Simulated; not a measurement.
# RbVF3: a scan of the volume, part 2 of 2

This session on RbVF3 sets out to follow the energy without spin against volume.

DFT PBEsol, scalar-relativistic, plane waves, PAW. Earlier steps stand in the parts before.

**6. V/V0 = 0.96, start: no spin polarisation**

Contents of input.yaml:

```yaml
crystal:
  lattice:
    - [4.1254795579, 0.0, 0.0]
    - [0.0, 4.1254795579, 0.0]
    - [0.0, 0.0, 4.1254795579]
  atoms:
    - { symbol: Rb, position: [0.0, 0.0, 0.0] }
    - { symbol: V, position: [0.5, 0.5, 0.5] }
    - { symbol: F, position: [0.5, 0.5, 0.0] }
    - { symbol: F, position: [0.0, 0.5, 0.5] }
    - { symbol: F, position: [0.5, 0.0, 0.5] }
basis:
  ecutwfc: 420
kpoints:
  mp_grid: { grid: [8, 8, 8] }
hamiltonian:
  xc: pbesol
scf:
  occupations: { method: gaussian, width: 0.02 }
output:
  forces: true
  stress: true
  eigenvalues: true
```

Launch:

```bash
dft run input.yaml --threads 1 --pin off --max-ram 2560MiB --backend cpu --events-out ev --progress --plain --runs-dir out
```

The log of the run, cut to the lines that bear on the results:

```text
[...]
SCF converged after 9 iterations
Free energy (F): -8506.767993 eV
[...]
E sigma→0 (E₀):  -8506.765963 eV
Entropy (-TS):   -0.004061 eV (-0.812 meV/atom)
Fermi energy:    10.372797 eV
[...]
--- Forces (eV/Å), atoms counted from 1 ---
  atom   1  Rb    -0.00000000     0.00000000     0.00000000
  atom   2  V      0.00000000     0.00000000     0.00000000
  atom   3  F     -0.00000000    -0.00000000     0.00000000
  atom   4  F      0.00000000    -0.00000000     0.00000000
  atom   5  F     -0.00000000    -0.00000000     0.00000000
[...]
--- Stress (GPa, compression-positive) ---
       -2.775794       0.000000       0.000000
        0.000000      -2.775794       0.000000
        0.000000       0.000000      -2.775794
  P = ⅓ Tr σ = -2.7758 GPa (-27.758 kbar)
--- Band table (eV; the first three rows and the last of 35) ---
  k-point 0: bands = ["-54.3915", "-28.4342", "-28.4342", "-28.4342", "-18.1680", "-15.9785", "-15.7126", "-15.7126", "-2.2982", "-2.2982", "-2.2982", "1.9324", "1.9324", "1.9324", "3.0535", "3.0535", "3.0535", "3.3973", "3.3973", "3.3973", "9.6777", "9.6777", "9.6777", "10.9129", [...]
[...]
```

Wall time 4.4 s (1 thread of Arm Neoverse V1, shared host); peak memory 0.35 GiB.

This run gives -1701.3532 eV/atom at zero smearing, pressure -2.78 GPa and no gap on the mesh.

**7. V/V0 = 1.04, start: no spin polarisation**

input.yaml: that of step 6 with these lines changed.

```diff
@@ -2,5 +2,5 @@
   lattice:
-    - [4.1254795579, 0.0, 0.0]
-    - [0.0, 4.1254795579, 0.0]
-    - [0.0, 0.0, 4.1254795579]
+    - [4.2370326268, 0.0, 0.0]
+    - [0.0, 4.2370326268, 0.0]
+    - [0.0, 0.0, 4.2370326268]
   atoms:
```

Launch:

```bash
dft run input.yaml --threads 1 --pin off --max-ram 2560MiB --backend cpu --events-out ev --progress --plain --runs-dir out
```

The log of the run, cut to the lines that bear on the results:

```text
Warning: RAYON_NUM_THREADS=1 ignored (pool sized by the plan → 1); use --threads N
[...]
Pseudopotentials: kind: paw
Pseudopotential: Rb, paw, valence charge 9, recommended cutoff 420 eV (normal), Rb.paw
Pseudopotential: V, paw, valence charge 13, recommended cutoff 420 eV (normal), V.paw
Pseudopotential: F, paw, valence charge 7, recommended cutoff 420 eV (normal), F.paw
Functional definition: PBEsol
[...]
Crystal: 5 atoms, lattice volume = 76.065 Å³
Basis set: ecut = 420 eV, 1503 PW (Γ), exchange–correlation on 60×60×60 points (8 copies of the dense FFT grid, shifted against one another)
Bands: 27, of which v1, the nominal top of the filled ones, is band 22 counted from 1 (21 counted from 0)
Symmetry: 48 space group operations
Space group: Pm-3m (ITA 221), of the structure as read, at distance tolerance 4.2e-5 Å
k-points: 35 of 512
[...]
SCF iter   1: F=—  HF=-8506.601092 eV  |F-HF|=—  |Δ(HF+E_count)|=         —  Δρ=1.50e-2  dr2=1.09e-1  ethr=1.77e-3  ⟨swp⟩=6.1  Hψ=3860  notcnv=0
[...]
SCF iter   9: F=-8506.571687 eV  HF=-8506.571687 eV  |F-HF|=1.29e-8  |Δ(HF+E_count)|=   5.25e-7  Δρ=4.60e-6  dr2=8.44e-9  ethr=2.33e-10  ⟨swp⟩=8.1  Hψ=3959  notcnv=0
[...]
SCF converged after 9 iterations
Free energy (F): -8506.571687 eV
[...]
E sigma→0 (E₀):  -8506.569377 eV
Entropy (-TS):   -0.004619 eV (-0.924 meV/atom)
Fermi energy:    9.198926 eV
[...]
--- Forces (eV/Å), atoms counted from 1 ---
  atom   1  Rb    -0.00000000    -0.00000000    -0.00000000
  atom   2  V      0.00000000     0.00000000    -0.00000000
  atom   3  F      0.00000000     0.00000000     0.00000000
  atom   4  F      0.00000000    -0.00000000     0.00000000
  atom   5  F      0.00000000    -0.00000000     0.00000000
[...]
--- Stress (GPa, compression-positive) ---
       -7.567452       0.000000       0.000000
       -0.000000      -7.567452      -0.000000
        0.000000      -0.000000      -7.567452
  P = ⅓ Tr σ = -7.5675 GPa (-75.675 kbar)
--- Band table (eV; the first three rows and the last of 35) ---
[... band rows left out ...]
[...]
```

Wall time 4.6 s (1 thread of Arm Neoverse V1, shared host); peak memory 0.36 GiB.

Read-out: -1701.3139 eV/atom at zero smearing, pressure -7.57 GPa and no gap on the mesh.

**8. V/V0 = 1.1, start: no spin polarisation**

input.yaml: that of step 7 with these lines changed.

```diff
@@ -2,5 +2,5 @@
   lattice:
-    - [4.2370326268, 0.0, 0.0]
-    - [0.0, 4.2370326268, 0.0]
-    - [0.0, 0.0, 4.2370326268]
+    - [4.3169954428, 0.0, 0.0]
+    - [0.0, 4.3169954428, 0.0]
+    - [0.0, 0.0, 4.3169954428]
   atoms:
```

Launch:

```bash
dft run input.yaml --threads 1 --pin off --max-ram 2560MiB --backend cpu --events-out ev --progress --plain --runs-dir out
```

The log of the run, cut to the lines that bear on the results:

```text
Warning: RAYON_NUM_THREADS=1 ignored (pool sized by the plan → 1); use --threads N
[...]
Pseudopotentials: kind: paw
Pseudopotential: Rb, paw, valence charge 9, recommended cutoff 420 eV (normal), Rb.paw
Pseudopotential: V, paw, valence charge 13, recommended cutoff 420 eV (normal), V.paw
Pseudopotential: F, paw, valence charge 7, recommended cutoff 420 eV (normal), F.paw
Functional definition: PBEsol
[...]
Crystal: 5 atoms, lattice volume = 80.453 Å³
Basis set: ecut = 420 eV, 1575 PW (Γ), exchange–correlation on 60×60×60 points (8 copies of the dense FFT grid, shifted against one another)
Bands: 27, of which v1, the nominal top of the filled ones, is band 22 counted from 1 (21 counted from 0)
Symmetry: 48 space group operations
Space group: Pm-3m (ITA 221), of the structure as read, at distance tolerance 4.3e-5 Å
k-points: 35 of 512
[...]
SCF iter   1: F=—  HF=-8506.359682 eV  |F-HF|=—  |Δ(HF+E_count)|=         —  Δρ=1.44e-2  dr2=1.07e-1  ethr=1.77e-3  ⟨swp⟩=6.1  Hψ=3855  notcnv=0
[...]
SCF iter   9: F=-8506.331483 eV  HF=-8506.331483 eV  |F-HF|=1.34e-8  |Δ(HF+E_count)|=   8.91e-7  Δρ=5.09e-6  dr2=1.26e-8  ethr=2.33e-10  ⟨swp⟩=5.7  Hψ=4289  notcnv=0
[...]
SCF converged after 9 iterations
Free energy (F): -8506.331483 eV
[...]
E sigma→0 (E₀):  -8506.328927 eV
Entropy (-TS):   -0.005113 eV (-1.023 meV/atom)
Fermi energy:    8.419514 eV
[...]
--- Forces (eV/Å), atoms counted from 1 ---
  atom   1  Rb     0.00000000    -0.00000000    -0.00000000
  atom   2  V      0.00000000     0.00000000     0.00000000
  atom   3  F     -0.00000000    -0.00000000     0.00000000
  atom   4  F      0.00000000    -0.00000000     0.00000000
  atom   5  F     -0.00000000    -0.00000000     0.00000000
[...]
--- Stress (GPa, compression-positive) ---
       -9.841438      -0.000000       0.000000
       -0.000000      -9.841438       0.000000
        0.000000       0.000000      -9.841438
  P = ⅓ Tr σ = -9.8414 GPa (-98.414 kbar)
--- Band table (eV; the first three rows and the last of 35) ---
[... band rows left out ...]
[...]
```

Run time: 4.9 s. Hardware: 1 thread of Arm Neoverse V1, shared host; peak memory 0.36 GiB.

This run gives -1701.2658 eV/atom at zero smearing, pressure -9.84 GPa and no gap on the mesh.

**9. V/V0 = 1.18, start: no spin polarisation**

input.yaml: that of step 8 with these lines changed.

```diff
@@ -2,5 +2,5 @@
   lattice:
-    - [4.3169954428, 0.0, 0.0]
-    - [0.0, 4.3169954428, 0.0]
-    - [0.0, 0.0, 4.3169954428]
+    - [4.4192105896, 0.0, 0.0]
+    - [0.0, 4.4192105896, 0.0]
+    - [0.0, 0.0, 4.4192105896]
   atoms:
```

Launch:

```bash
dft run input.yaml --threads 1 --pin off --max-ram 2560MiB --backend cpu --events-out ev --progress --plain --runs-dir out
```

The log of the run, cut to the lines that bear on the results:

```text
Warning: RAYON_NUM_THREADS=1 ignored (pool sized by the plan → 1); use --threads N
[...]
Pseudopotentials: kind: paw
Pseudopotential: Rb, paw, valence charge 9, recommended cutoff 420 eV (normal), Rb.paw
Pseudopotential: V, paw, valence charge 13, recommended cutoff 420 eV (normal), V.paw
Pseudopotential: F, paw, valence charge 7, recommended cutoff 420 eV (normal), F.paw
Functional definition: PBEsol
[...]
Crystal: 5 atoms, lattice volume = 86.305 Å³
Basis set: ecut = 420 eV, 1743 PW (Γ), exchange–correlation on 60×60×60 points (8 copies of the dense FFT grid, shifted against one another)
Bands: 27, of which v1, the nominal top of the filled ones, is band 22 counted from 1 (21 counted from 0)
Symmetry: 48 space group operations
Space group: Pm-3m (ITA 221), of the structure as read, at distance tolerance 4.4e-5 Å
k-points: 35 of 512
[...]
SCF iter   1: F=—  HF=-8505.960922 eV  |F-HF|=—  |Δ(HF+E_count)|=         —  Δρ=1.37e-2  dr2=1.06e-1  ethr=1.77e-3  ⟨swp⟩=6.1  Hψ=3884  notcnv=0
[...]
SCF iter   9: F=-8505.934223 eV  HF=-8505.934223 eV  |F-HF|=1.83e-8  |Δ(HF+E_count)|=   8.28e-7  Δρ=4.52e-6  dr2=9.48e-9  ethr=2.33e-10  ⟨swp⟩=8.1  Hψ=4131  notcnv=0
[...]
SCF converged after 9 iterations
Free energy (F): -8505.934223 eV
[...]
E sigma→0 (E₀):  -8505.931355 eV
Entropy (-TS):   -0.005737 eV (-1.147 meV/atom)
Fermi energy:    7.490943 eV
[...]
--- Forces (eV/Å), atoms counted from 1 ---
  atom   1  Rb     0.00000000    -0.00000000    -0.00000000
  atom   2  V      0.00000000    -0.00000000     0.00000000
  atom   3  F      0.00000000     0.00000000    -0.00000000
  atom   4  F      0.00000000     0.00000000    -0.00000000
  atom   5  F      0.00000000    -0.00000000    -0.00000000
[...]
--- Stress (GPa, compression-positive) ---
      -11.734722      -0.000000       0.000000
        0.000000     -11.734722       0.000000
        0.000000       0.000000     -11.734722
  P = ⅓ Tr σ = -11.7347 GPa (-117.347 kbar)
--- Band table (eV; the first three rows and the last of 35) ---
[... band rows left out ...]
[...]
```

Wall time 5.1 s (1 thread of Arm Neoverse V1, shared host); peak memory 0.36 GiB.

Read-out: -1701.1863 eV/atom at zero smearing, pressure -11.73 GPa and no gap on the mesh.

**10. Summary: the volume**

The cell is scaled evenly at fixed fractional positions; V0 is the volume of the base cell. Start: no spin polarisation.

| V/V0 | energy above the lowest (meV/atom) | pressure (GPa) |
| --- | --- | --- |
| 0.80 | 92.5 | 18.4 |
| 0.86 | 22.3 | 7.9 |
| 0.92 | 0.00 | 0.7 |
| 0.96 | 4.06 | -2.8 |
| 1.00 | 19.4 | -5.5 |
| 1.04 | 43.4 | -7.6 |
| 1.10 | 91.5 | -9.8 |
| 1.18 | 171 | -11.7 |

**11. What came out**

What follows sums up all 2 parts.

| quantity | value |
| --- | --- |
| lowest point, start “no spin polarisation” | V/V0 = 0.92 |

In words: For the start “no spin polarisation” the lowest point lies at V/V0 = 0.92. The pressure passes through zero near V/V0 = 0.928, about 13.58 Å³/atom. The base cell is magnetic, so this curve without spin is not the ground state's. 
